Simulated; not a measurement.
# IrSe2: from a guess to a relaxed structure, part 2 of 2

Where does this trial cell of IrSe2 go when cell and atoms are let free?

DFT PBE, scalar-relativistic, plane waves, PAW.

## (4) Relaxation on the finer mesh

The end of the coarse run is made exact in the group found at a tolerance of 0.06 Å and reduced to its primitive cell. The moments had died out, so spin is switched off.

Contents of input.yaml:

```yaml
crystal:
  lattice:
    - [4.6183043698, 0.0, 0.0]
    - [-2.3091521849, 3.9995689066, 0.0]
    - [0.0, 0.0, 2.8919231109]
  atoms:
    - { symbol: Ir, position: [0.0, 0.0, 0.0] }
    - { symbol: Se, position: [0.6666666667, 0.3333333333, 0.5] }
    - { symbol: Se, position: [0.3333333333, 0.6666666667, 0.5] }
basis:
  ecutwfc: 420
kpoints:
  mp_grid: { grid: [12, 12, 16] }
hamiltonian:
  xc: pbe
scf:
  occupations: { method: gaussian, width: 0.1 }
output:
  forces: true
  stress: true
  eigenvalues: true
relax:
  adjacent_minimum: "off"
  f_tol: 0.01
  max_steps: 80
  cell: { stress_tol: 0.05 }
```

Run with:

```bash
> dft run input.yaml --threads 1 --pin off --max-ram 2048MiB --backend cpu --events-out ev --progress --plain --runs-dir out
```

The program printed:

```text
Warning: RAYON_NUM_THREADS=1 ignored (pool sized by the plan → 1); use --threads N
Engine: dft, x86_64-unknown-linux-gnu
Pseudopotentials: kind: paw
Pseudopotential: Ir, paw, valence charge 17, recommended cutoff 420 eV (normal), Ir.paw
Pseudopotential: Se, paw, valence charge 16, recommended cutoff 420 eV (normal), Se.paw
Functional definition: PBE
  parameter kappa = 0.804
  parameter beta = 0.06672455060314922
  exchange = pbe_x(kappa = kappa, mu = beta*pi^2/3)
  correlation = pbe_c(beta = beta)
Crystal: 3 atoms, lattice volume = 53.417 Å³
Basis set: ecut = 420 eV, 1047 PW (Γ), exchange–correlation on 64×64×40 points (8 copies of the dense FFT grid, shifted against one another)
Bands: 30, of which v1, the nominal top of the filled ones, is band 25 counted from 1 (24 counted from 0)
Symmetry: 24 space group operations
Space group: P6/mmm (ITA 191), of the structure as read, at distance tolerance 3.8e-5 Å
k-points: 171 of 2304
Non-local potential: Ir, projectors of the file, l = 0: 3, l = 1: 2, l = 2: 2, l = 3: 1
Non-local potential: Se, projectors of the file, l = 0: 2, l = 1: 2, l = 2: 3, l = 3: 1
PAW form: soft (Blöchl's): semilocal exchange-correlation on the pseudo side does not see the compensation charge
PAW one-centre angular grid: Ir, 590 points (default); XC on 64 Gauss nodes
PAW one-centre angular grid: Se, 590 points (default); XC on 64 Gauss nodes
Initial density: superposition of atomic densities (neutral atoms: chi_scale 0, normalization atom), corrected by the library's trained network
Initial wavefunctions: pseudopotential atomic-orbital guess
Functional: x = pbe(κ = 0.804, μ = 0.2195149727645171), c = pbe(β = 0.06672455060314922)
SCF iter   1: F=—  HF=-22870.401470 eV  |F-HF|=—  |Δ(HF+E_count)|=         —  Δρ=7.84e-3  dr2=4.20e-2  ethr=1.77e-3  ⟨swp⟩=5.2  Hψ=18721  notcnv=0
preconditioner: auto → Kerker (q_TF=auto, 2.689 Å⁻¹)  [metal: Δε(μ)=0.002 eV  Ē_g=8.725 eV  σ=0.100 eV  W_gap=0.01  n_scr=20 (ndim 8)  ℏωp=23.3 eV  f_vac=0.000  D(μ)=2.53/eV (n_scr^D=26)]
SCF iter   2: F=—  HF=-22870.397955 eV  |F-HF|=—  |Δ(HF+E_count)|=   3.52e-3  Δρ=3.73e-3  dr2=1.19e-2  ethr=8.58e-5  ⟨swp⟩=1.0  Hψ=6498  notcnv=0
SCF iter   3: F=—  HF=-22870.396973 eV  |F-HF|=—  |Δ(HF+E_count)|=   9.81e-4  Δρ=5.93e-4  dr2=2.82e-4  ethr=2.42e-5  ⟨swp⟩=1.6  Hψ=5150  notcnv=0
SCF iter   4: F=—  HF=-22870.396992 eV  |F-HF|=—  |Δ(HF+E_count)|=   1.84e-5  Δρ=1.22e-4  dr2=8.34e-6  ethr=5.76e-7  ⟨swp⟩=2.7  Hψ=8472  notcnv=0
SCF iter   5: F=—  HF=-22870.396947 eV  |F-HF|=—  |Δ(HF+E_count)|=   4.42e-5  Δρ=6.34e-5  dr2=3.13e-6  ethr=1.70e-8  ⟨swp⟩=2.0  Hψ=8814  notcnv=0
SCF iter   6: F=—  HF=-22870.396947 eV  |F-HF|=—  |Δ(HF+E_count)|=   2.94e-7  Δρ=1.78e-5  dr2=1.78e-7  ethr=6.39e-9  ⟨swp⟩=2.2  Hψ=9008  notcnv=0
SCF iter   7: F=-22870.396947 eV  HF=-22870.396947 eV  |F-HF|=4.79e-9  |Δ(HF+E_count)|=  5.97e-10  Δρ=4.76e-6  dr2=1.45e-8  ethr=2.04e-10  ⟨swp⟩=6.1  Hψ=20439  notcnv=0
SCF 1 converged in 7 iterations: F = -22870.396947 eV  dr2 = 1.45e-8
relax step   1: F+E_penalty+E_count = -22870.39694709 eV  Δ(F+E_penalty+E_count) = +0.000e0 eV  max|allowed force component| = 5.089e-17 eV/Å  Δτ_max = 0.0000 Å  P = +0.066 GPa  Ω = 53.417 Å³  (7 SCF iters, dr2 threshold 1.00e-7 eV, accepted)
Crystal: 3 atoms, lattice volume = 53.393 Å³
Initial density: handed on by an earlier stage of this run
Initial wavefunctions: those handed on with the density
iter 1 solved again at ethr=7.45e-7 eV; its pass at ethr=3.10e-3 eV (dr2=3.65e-4 eV) is discarded
SCF iter   1: F=—  HF=-22870.397514 eV  |F-HF|=—  |Δ(HF+E_count)|=         —  Δρ=7.74e-4  dr2=5.55e-4  ethr=7.45e-7  ⟨swp⟩=2.3  Hψ=24338  notcnv=0
preconditioner: auto → Kerker (q_TF=auto, 2.690 Å⁻¹)  [metal: Δε(μ)=0.007 eV  Ē_g=8.723 eV  σ=0.100 eV  W_gap=0.04  n_scr=20 (ndim 8)  ℏωp=23.3 eV  f_vac=0.000  D(μ)=2.50/eV (n_scr^D=26)]
SCF iter   2: F=—  HF=-22870.397451 eV  |F-HF|=—  |Δ(HF+E_count)|=   6.22e-5  Δρ=4.23e-4  dr2=2.05e-4  ethr=7.45e-7  ⟨swp⟩=1.0  Hψ=5130  notcnv=0
SCF iter   3: F=—  HF=-22870.397375 eV  |F-HF|=—  |Δ(HF+E_count)|=   7.67e-5  Δρ=7.68e-5  dr2=6.69e-6  ethr=4.19e-7  ⟨swp⟩=1.0  Hψ=5140  notcnv=0
SCF iter   4: F=—  HF=-22870.397373 eV  |F-HF|=—  |Δ(HF+E_count)|=   1.50e-6  Δρ=3.27e-5  dr2=6.01e-7  ethr=1.37e-8  ⟨swp⟩=2.1  Hψ=8707  notcnv=0
iter 5 did not close the SCF: its close was put off for the readings that it lacked (scf_convergence_deferred on its scf_iter line)
SCF iter   5: F=-22870.397373 eV  HF=-22870.397373 eV  |F-HF|=5.94e-9  |Δ(HF+E_count)|=   3.68e-7  Δρ=1.45e-5  dr2=8.67e-8  ethr=1.23e-9  ⟨swp⟩=2.0  Hψ=8903  notcnv=0
SCF iter   6: F=-22870.397373 eV  HF=-22870.397373 eV  |F-HF|=3.64e-10  |Δ(HF+E_count)|=   1.55e-8  Δρ=2.55e-6  dr2=3.42e-9  ethr=1.77e-10  ⟨swp⟩=2.3  Hψ=15812  notcnv=0
the search or the solves at the SCF's close seem to have found levels that the self-consistency loop had missed (the run counts 1). By its estimate they hold under 1e-12 electrons; where the run keeps them, the occupations were computed again with them
SCF 2 converged in 6 iterations: F = -22870.397373 eV  dr2 = 3.42e-9
relax step   2: F+E_penalty+E_count = -22870.39737274 eV  Δ(F+E_penalty+E_count) = -4.257e-4 eV  max|allowed force component| = 6.014e-17 eV/Å  Δτ_max = 0.0000 Å  P = +0.137 GPa  Ω = 53.393 Å³  energy of the carried Pulay correction = +1.722e-6 eV  (6 SCF iters, dr2 threshold 3.00e-7 eV, accepted)
Crystal: 3 atoms, lattice volume = 53.480 Å³
iter 1 solved again at ethr=4.74e-7 eV; its pass at ethr=3.10e-3 eV (dr2=2.32e-4 eV) is discarded
SCF iter   1: F=—  HF=-22870.397642 eV  |F-HF|=—  |Δ(HF+E_count)|=         —  Δρ=4.28e-4  dr2=2.38e-4  ethr=4.74e-7  ⟨swp⟩=2.5  Hψ=22470  notcnv=0
preconditioner: auto → Kerker (q_TF=auto, 2.689 Å⁻¹)  [metal: Δε(μ)=0.007 eV  Ē_g=8.714 eV  σ=0.100 eV  W_gap=0.04  n_scr=20 (ndim 8)  ℏωp=23.3 eV  f_vac=0.000  D(μ)=2.49/eV (n_scr^D=26)]
SCF iter   2: F=—  HF=-22870.397582 eV  |F-HF|=—  |Δ(HF+E_count)|=   6.01e-5  Δρ=2.41e-4  dr2=8.81e-5  ethr=4.74e-7  ⟨swp⟩=1.0  Hψ=5130  notcnv=0
SCF iter   3: F=—  HF=-22870.397569 eV  |F-HF|=—  |Δ(HF+E_count)|=   1.33e-5  Δρ=4.02e-5  dr2=2.03e-6  ethr=1.80e-7  ⟨swp⟩=1.0  Hψ=5139  notcnv=0
iter 4 did not close the SCF: its close was put off for the readings that it lacked (scf_convergence_deferred on its scf_iter line)
SCF iter   4: F=-22870.397568 eV  HF=-22870.397568 eV  |F-HF|=2.11e-7  |Δ(HF+E_count)|=   4.55e-7  Δρ=1.69e-5  dr2=1.58e-7  ethr=4.15e-9  ⟨swp⟩=2.1  Hψ=8696  notcnv=0
iter 5 did not close the SCF: its close was put off for the readings that it lacked (scf_convergence_deferred on its scf_iter line)
SCF iter   5: F=-22870.397568 eV  HF=-22870.397568 eV  |F-HF|=2.07e-9  |Δ(HF+E_count)|=   1.11e-7  Δρ=7.58e-6  dr2=2.73e-8  ethr=3.22e-10  ⟨swp⟩=2.0  Hψ=8940  notcnv=0
SCF iter   6: F=-22870.397568 eV  HF=-22870.397568 eV  |F-HF|=2.76e-10  |Δ(HF+E_count)|=   2.44e-9  Δρ=1.40e-6  dr2=1.02e-9  ethr=5.57e-11  ⟨swp⟩=2.0  Hψ=15866  notcnv=0
SCF 3 converged in 6 iterations: F = -22870.397568 eV  dr2 = 1.02e-9
relax step   3: F+E_penalty+E_count = -22870.39756800 eV  Δ(F+E_penalty+E_count) = -1.953e-4 eV  max|allowed force component| = 5.089e-17 eV/Å  Δτ_max = 0.0000 Å  P = -0.066 GPa  Ω = 53.480 Å³  energy of the carried Pulay correction = -1.093e-5 eV  (6 SCF iters, dr2 threshold 3.00e-7 eV, accepted)
Crystal: 3 atoms, lattice volume = 53.444 Å³
iter 1 solved again at ethr=2.27e-8 eV; its pass at ethr=3.10e-3 eV (dr2=1.11e-5 eV) is discarded
SCF iter   1: F=—  HF=-22870.397619 eV  |F-HF|=—  |Δ(HF+E_count)|=         —  Δρ=8.24e-5  dr2=1.06e-5  ethr=2.27e-8  ⟨swp⟩=2.1  Hψ=20811  notcnv=0
preconditioner: auto → Kerker (q_TF=auto, 2.689 Å⁻¹)  [metal: Δε(μ)=0.006 eV  Ē_g=8.719 eV  σ=0.100 eV  W_gap=0.03  n_scr=20 (ndim 8)  ℏωp=23.3 eV  f_vac=0.000  D(μ)=2.49/eV (n_scr^D=26)]
SCF iter   2: F=—  HF=-22870.397580 eV  |F-HF|=—  |Δ(HF+E_count)|=   3.93e-5  Δρ=4.86e-5  dr2=3.97e-6  ethr=2.17e-8  ⟨swp⟩=1.0  Hψ=5130  notcnv=0
SCF iter   3: F=—  HF=-22870.397579 eV  |F-HF|=—  |Δ(HF+E_count)|=   5.14e-7  Δρ=6.21e-6  dr2=3.90e-8  ethr=8.11e-9  ⟨swp⟩=1.1  Hψ=5148  notcnv=0
iter 4 did not close the SCF: its close was put off for the readings that it lacked (scf_convergence_deferred on its scf_iter line)
SCF iter   4: F=-22870.397579 eV  HF=-22870.397579 eV  |F-HF|=7.46e-10  |Δ(HF+E_count)|=   3.65e-9  Δρ=1.79e-6  dr2=1.49e-9  ethr=7.96e-11  ⟨swp⟩=2.2  Hψ=6827  notcnv=0
iter 5 did not close the SCF: its close was put off for the readings that it lacked (scf_convergence_deferred on its scf_iter line)
SCF iter   5: F=-22870.397579 eV  HF=-22870.397579 eV  |F-HF|=3.27e-10  |Δ(HF+E_count)|=  1.60e-10  Δρ=5.33e-7  dr2=1.87e-10  ethr=3.05e-12  ⟨swp⟩=2.0  Hψ=9063  notcnv=0
SCF iter   6: F=-22870.397579 eV  HF=-22870.397579 eV  |F-HF|=7.28e-12  |Δ(HF+E_count)|=  1.42e-10  Δρ=2.53e-7  dr2=3.42e-11  ethr=1.00e-12  ⟨swp⟩=1.8  Hψ=16261  notcnv=0
SCF 4 converged in 6 iterations: F = -22870.397579 eV  dr2 = 3.42e-11
relax step   4: F+E_penalty+E_count = -22870.39757926 eV  Δ(F+E_penalty+E_count) = -1.126e-5 eV  max|allowed force component| = 5.089e-17 eV/Å  Δτ_max = 0.0000 Å  P = +0.013 GPa  Ω = 53.444 Å³  energy of the carried Pulay correction = -5.447e-6 eV  (6 SCF iters, dr2 threshold 1.13e-8 eV, accepted)
Initial wavefunctions: pseudopotential atomic-orbital guess (no wavefunctions were taken with the density)
iter 1 solved again at ethr=2.14e-8 eV; its pass at ethr=3.10e-3 eV (dr2=1.05e-5 eV) is discarded
SCF iter   1: F=—  HF=-22870.397626 eV  |F-HF|=—  |Δ(HF+E_count)|=         —  Δρ=6.08e-6  dr2=2.99e-9  ethr=2.14e-8  ⟨swp⟩=3.0  Hψ=33070  notcnv=0
SCF iter   2: F=—  HF=-22870.397584 eV  |F-HF|=—  |Δ(HF+E_count)|=   4.12e-5  Δρ=3.03e-6  dr2=6.80e-10  ethr=6.10e-12  ⟨swp⟩=2.3  Hψ=9439  notcnv=0
iter 3 did not close the SCF: its close was put off for the readings that it lacked (scf_convergence_deferred on its scf_iter line)
SCF iter   3: F=-22870.397584 eV  HF=-22870.397584 eV  |F-HF|=7.28e-12  |Δ(HF+E_count)|=  7.49e-10  Δρ=5.07e-7  dr2=2.90e-11  ethr=1.39e-12  ⟨swp⟩=2.4  Hψ=7434  notcnv=0
iter 4 did not close the SCF: its close was put off for the readings that it lacked (scf_convergence_deferred on its scf_iter line)
SCF iter   4: F=-22870.397584 eV  HF=-22870.397584 eV  |F-HF|=0.00e0  |Δ(HF+E_count)|=  2.18e-11  Δρ=7.24e-8  dr2=1.62e-12  ethr=1.00e-12  ⟨swp⟩=1.0  Hψ=5130  notcnv=0
iter 5 did not close the SCF: its close was put off for the readings that it lacked (scf_convergence_deferred on its scf_iter line)
SCF iter   5: F=-22870.397584 eV  HF=-22870.397584 eV  |F-HF|=0.00e0  |Δ(HF+E_count)|=    0.00e0  Δρ=2.51e-8  dr2=2.79e-13  ethr=1.00e-12  ⟨swp⟩=1.0  Hψ=5130  notcnv=0
iter 6 did not close the SCF: its close was put off for the readings that it lacked (scf_convergence_deferred on its scf_iter line)
SCF iter   6: F=-22870.397584 eV  HF=-22870.397584 eV  |F-HF|=7.28e-12  |Δ(HF+E_count)|=    0.00e0  Δρ=9.49e-9  dr2=4.72e-14  ethr=1.00e-12  ⟨swp⟩=1.0  Hψ=5130  notcnv=0
SCF iter   7: F=-22870.397584 eV  HF=-22870.397584 eV  |F-HF|=7.28e-12  |Δ(HF+E_count)|=  7.28e-12  Δρ=2.02e-9  dr2=2.86e-15  ethr=1.00e-12  ⟨swp⟩=3.0  Hψ=16782  notcnv=0
SCF 5 converged in 7 iterations: F = -22870.397584 eV  dr2 = 2.86e-15
relax step   5: F+E_penalty+E_count = -22870.39758448 eV  Δ(F+E_penalty+E_count) = -5.215e-6 eV  max|allowed force component| = 5.011e-17 eV/Å  Δτ_max = 0.0000 Å  P = +0.013 GPa  Ω = 53.444 Å³  stress off target by 1.65e-2 GPa  SCF on the basis re-selected at this cell (its energy is not comparable with the rows above)  (7 SCF iters)
basis re-selected at this cell: Δ(F+E_penalty+E_count) = -5.215e-6 eV, ΔP = -0.000 GPa vs the last step (what re-selecting the basis moved, of the pressure what is left beyond the Pulay correction that the steps carried, after the strain that the cell walked since its last selection, with what the two solves' SCF thresholds leave and, on support functions, any second-order correction that the steps lacked; it is no measure of the basis error at this ecutwfc). This SCF's stress stands 1.65e-2 GPa from its target on what of the cell is left free (relax.cell.stress_tol is 5.00e-2 GPa) and its largest allowed force component is 5.01e-17 eV/Å (relax.f_tol is 1.00e-2 eV/Å): within both
SCF converged after 7 iterations
Free energy (F): -22870.397584 eV
Harris-Foulkes:  -22870.397584 eV  (|F-HF|=7.28e-12)
Internal energy: -22870.385111 eV  (E = F + TS)
E sigma→0 (E₀):  -22870.391348 eV
Entropy (-TS):   -0.012474 eV (-4.158 meV/atom)
Fermi energy:    15.612025 eV
--- Per-component energies (eV) ---
  E_band       = -795.013508
  E_kinetic    = 858.449518
  E_local      = -5209.870901  (includes V_loc(G=0)·N_el)
  E_nonlocal   = -1111.474252
  E_hartree    = 2481.397897
  E_xc         = -474.473854
  E_vxc        = -493.880265  (∫ρ·V_xc dr)
  E_paw        = -13049.640033  (= ΣΔE_a)
  E_vpaw       = 198.967729  (= ΣTr[D̂ρ^β])
  E_aug_tail   = -0.001132  (compensation charges beyond the density's cutoff)
  E_ewald      = -6364.772353
  E_smearing   = -0.012474  (= −TS)
  E_closure    = 0.000000  (closes the sum)
  Σ components = -22870.397584   (vs F -22870.397584, Δ=0.00e0)
--- Forces (eV/Å), atoms counted from 1 ---
  atom   1  Ir     0.00000000     0.00000000     0.00000000
  atom   2  Se     0.00000000     0.00000000    -0.00000000
  atom   3  Se     0.00000000    -0.00000000     0.00000000
  max |Σ_I F_I| component: 4.63e-18 eV/Å
--- Stress (GPa, compression-positive) ---
        0.016519       0.000000      -0.000000
        0.000000       0.016519      -0.000000
       -0.000000      -0.000000       0.006464
  P = ⅓ Tr σ = 0.0132 GPa (0.132 kbar)
--- Band table (eV; the first three rows and the last of 171) ---
  k-point 0: bands = ["-75.6656", "-33.4360", "-33.4360", "-33.4204", "-33.4204", "-33.3877", "-33.3829", "-33.3829", "-33.3746", "-33.3746", "-33.3693", "-32.5957", "-32.5957", "-32.4505", "-1.1961", "3.3917", "8.8294", "8.8294", "11.5843", "13.0987", "13.0987", "15.2701", "15.2701", "15.7728", "15.7728", "15.7783", "15.8455", "18.9150", "23.2960", "25.8022"]
  k-point 1: bands = ["-75.6653", "-33.4360", "-33.4360", "-33.4204", "-33.4204", "-33.3870", "-33.3831", "-33.3831", "-33.3748", "-33.3748", "-33.3686", "-32.5949", "-32.5949", "-32.4590", "-1.1414", "3.4432", "8.8844", "8.8844", "11.7073", "13.0123", "13.0123", "14.8004", "15.3690", "15.3690", "15.7351", "15.7351", "16.4443", "18.5072", "23.8410", "25.8006"]
  k-point 2: bands = ["-75.6642", "-33.4359", "-33.4359", "-33.4203", "-33.4203", "-33.3849", "-33.3837", "-33.3837", "-33.3753", "-33.3753", "-33.3665", "-32.5926", "-32.5926", "-32.4833", "-0.9797", "3.5954", "9.0479", "9.0479", "12.0206", "12.7897", "12.7897", "13.5799", "15.6173", "15.6173", "15.6388", "15.6388", "16.8062", "17.5037", "25.2337", "25.7240"]
  k-point 170: bands = ["-75.6562", "-33.4455", "-33.4289", "-33.4289", "-33.4096", "-33.3893", "-33.3843", "-33.3843", "-33.3784", "-33.3576", "-33.3576", "-32.6713", "-32.5755", "-32.5755", "2.4066", "2.4066", "9.4013", "9.4013", "9.6772", "12.2740", "12.2740", "13.6283", "14.7236", "14.7236", "16.3461", "16.3461", "18.7532", "18.9161", "19.5081", "22.2639"]
--- Relaxed structure (4 steps of the walk, 4 accepted, 1 SCFs on fresh bases) ---
  F+E_penalty+E_count = -22870.39758448 eV   max|allowed force component| = 5.011e-17 eV/Å   (the final SCF, on the basis selected at the relaxed cell)
  cell:  # Å, volume = 53.4443 Å³
    - [4.6276291837476515, -5.038341463458125e-33, 6.691547256155322e-34]
    - [-2.3138145918738258, 4.0076444324197125, -1.4935873456986794e-33]
    - [4.1901612817968766e-34, -8.380322563593753e-34, 2.8817330762281204]
  atoms:
    - { symbol: Ir, position: [3.0923854699285484e-36, 4.012786522225307e-36, 0.0] }
    - { symbol: Se, position: [0.6666666666666666, 0.3333333333333333, 0.49999999999999994] }
    - { symbol: Se, position: [0.3333333333333333, 0.6666666666666666, 0.49999999999999994] }
```

Wall time 68 s (1 thread of AMD EPYC 7R43 (Zen 3), shared host); peak memory 0.55 GiB.

Relaxation path:

```csv
step,energy from step 1 (eV/cell),largest force component (eV/Å),pressure (GPa),volume (Å³)
1,0.0000,0.0000,0.07,53.42
2,-0.0004,0.0000,0.14,53.39
3,-0.0006,0.0000,-0.07,53.48
4,-0.0006,0.0000,0.01,53.44
5,-0.0006,0.0000,0.01,53.44
```

Step 1 is the start. Step 5 repeats the geometry before it on a plane-wave basis chosen anew for that cell, so its energy need not be comparable with the rows above.

|  | before | after | change |
| --- | --- | --- | --- |
| a (Å) | 4.618 | 4.628 | +0.2 % |
| b (Å) | 4.618 | 4.628 | +0.2 % |
| c (Å) | 2.892 | 2.882 | -0.4 % |
| volume (Å³/atom) | 17.81 | 17.81 | +0.1 % |
| shortest distance (Å) | 2.666 | 2.672 | +0.2 % |
| space group (0.01 Å) | P6/mmm | P6/mmm | same |

The run keeps the 24 symmetry operations of the start, so it could not have lowered the symmetry.

## (5) Results

This closing draws on all 2 parts. Changes of volume or cell count from the first structure of part 1.

| quantity | value |
| --- | --- |
| symmetry at the end (tolerance 0.05 Å) | space group P6/mmm (No. 191) |
| conventional cell | a = 4.628 Å, b = 4.628 Å, c = 2.882 Å, α = 90.00°, β = 90.00°, γ = 120.00° |
| volume | 17.81 Å³/atom |
| energy over the elements | +1.03 eV/atom |
| gap on the mesh | none (metal) |

In words: The space group P6/mmm (No. 191) is kept, and the volume per atom shrinks by 17.9 % from the first guess. With a positive formation energy it can't be a ground state. No finished test with a distortion of lower symmetry is shown, so the end may be a saddle point. The runs treat Ir without spin-orbit coupling. Some metallic runs here have no spin polarisation while others do, so their energies compare only roughly. Other magnetic orders were not searched.
